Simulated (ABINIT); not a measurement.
Set up this calculation in ABINIT 10.8.3 (patched build), as the native input.

```
Task                : band structure
Functional          : LDA
Potentials or basis : JTH PAW LDA v2.0
Cutoff              : 599 eV
k mesh              : 7 × 7 × 5
Occupations         : fermi-dirac, width 0.05 eV
Spin                : no spin polarisation
Fine-grid cutoff    : 1197.3 eV
```

Crystal: CdPbS2.

```
Pb Cd S
1.0
     4.09158    0.00000    0.00000
     0.00000    4.09158    0.00000
     0.00000    0.00000    5.79443
Pb Cd S
1 1 2
Direct
  0.50000 0.50000 0.50000
  0.00000 0.00000 0.00000
  0.50000 0.50000 0.00000
  0.00000 0.00000 0.50000
```

The cell comes from a database or a generator and needn't be the stable form of this composition.

The input as run:

run.abi

```
# Datasets: ground state, then fixed potential
ndtset 2

# Pseudopotentials
pp_dirpath "./"
pseudos "Pb.LDA_PW-JTH.xml, Cd.LDA_PW-JTH.xml, S.LDA_PW-JTH.xml"

# Structure
acell 3*1.0
rprim
     7.7319675067     0.0000000000     0.0000000000
     0.0000000000     7.7319675067     0.0000000000
     0.0000000000     0.0000000000    10.9498800791
ntypat 3
znucl 82 48 16
natom 4
typat 1 2 3 3
xcart
     3.8659837534     3.8659837534     5.4749400396
     0.0000000000     0.0000000000     0.0000000000
     3.8659837534     3.8659837534     0.0000000000
     0.0000000000     0.0000000000     5.4749400396

# Plane-wave basis
ecut 598.650497 eV
pawecutdg 44.0

# Exchange and correlation
ixc 7

# Bands and occupations
occopt 3
tsmear 0.05 eV

# SCF cycle
nstep 100

# Output
iomode 3
prtwf 0
prteig 0
prtebands 0
enunit 1
prtden1 1

# Dataset 1
kptopt1 1
ngkpt1 7 7 5
nshiftk1 1
shiftk1 0.0 0.0 0.0
nband1 23
tolvrs1 1.0e-9

# Dataset 2: bands along G-X-M-G-Z-R-A-Z
iscf2 -2
getden2 1
nband2 29
nbdbuf2 4
tolwfr2 1.0e-11
kptopt2 -7
ndivsm2 5
prteig2 1
kptbounds2
     0.0000000000     0.0000000000     0.0000000000
     0.0000000000     0.5000000000     0.0000000000
     0.5000000000     0.5000000000     0.0000000000
     0.0000000000     0.0000000000     0.0000000000
     0.0000000000     0.0000000000     0.5000000000
     0.0000000000     0.5000000000     0.5000000000
     0.5000000000     0.5000000000     0.5000000000
     0.0000000000     0.0000000000     0.5000000000
```

Potentials or basis: JTH PAW LDA v2.0.

Command:

```bash
$ mpirun --bind-to none -np 4 abinit run.abi > log 2>&1
```

Results of the run:

```yaml
Pressure: -5.6 GPa
Band_gap_on_the_k_mesh: none (metal or under the smearing width)
Valence_electrons_inside_the_program's_atomic_spheres: Pb 11.35; Cd 10.27; S 3.50, 3.53
```

Caveat: spin-orbit coupling is left out, which moves the levels of the heavy elements.

The LDA band structure behind this (4 atoms in its input) needed 2.2 min of wall time on 4 MPI ranks of AMD EPYC 7R43 (Zen 3). The host was shared, so the time is rough.
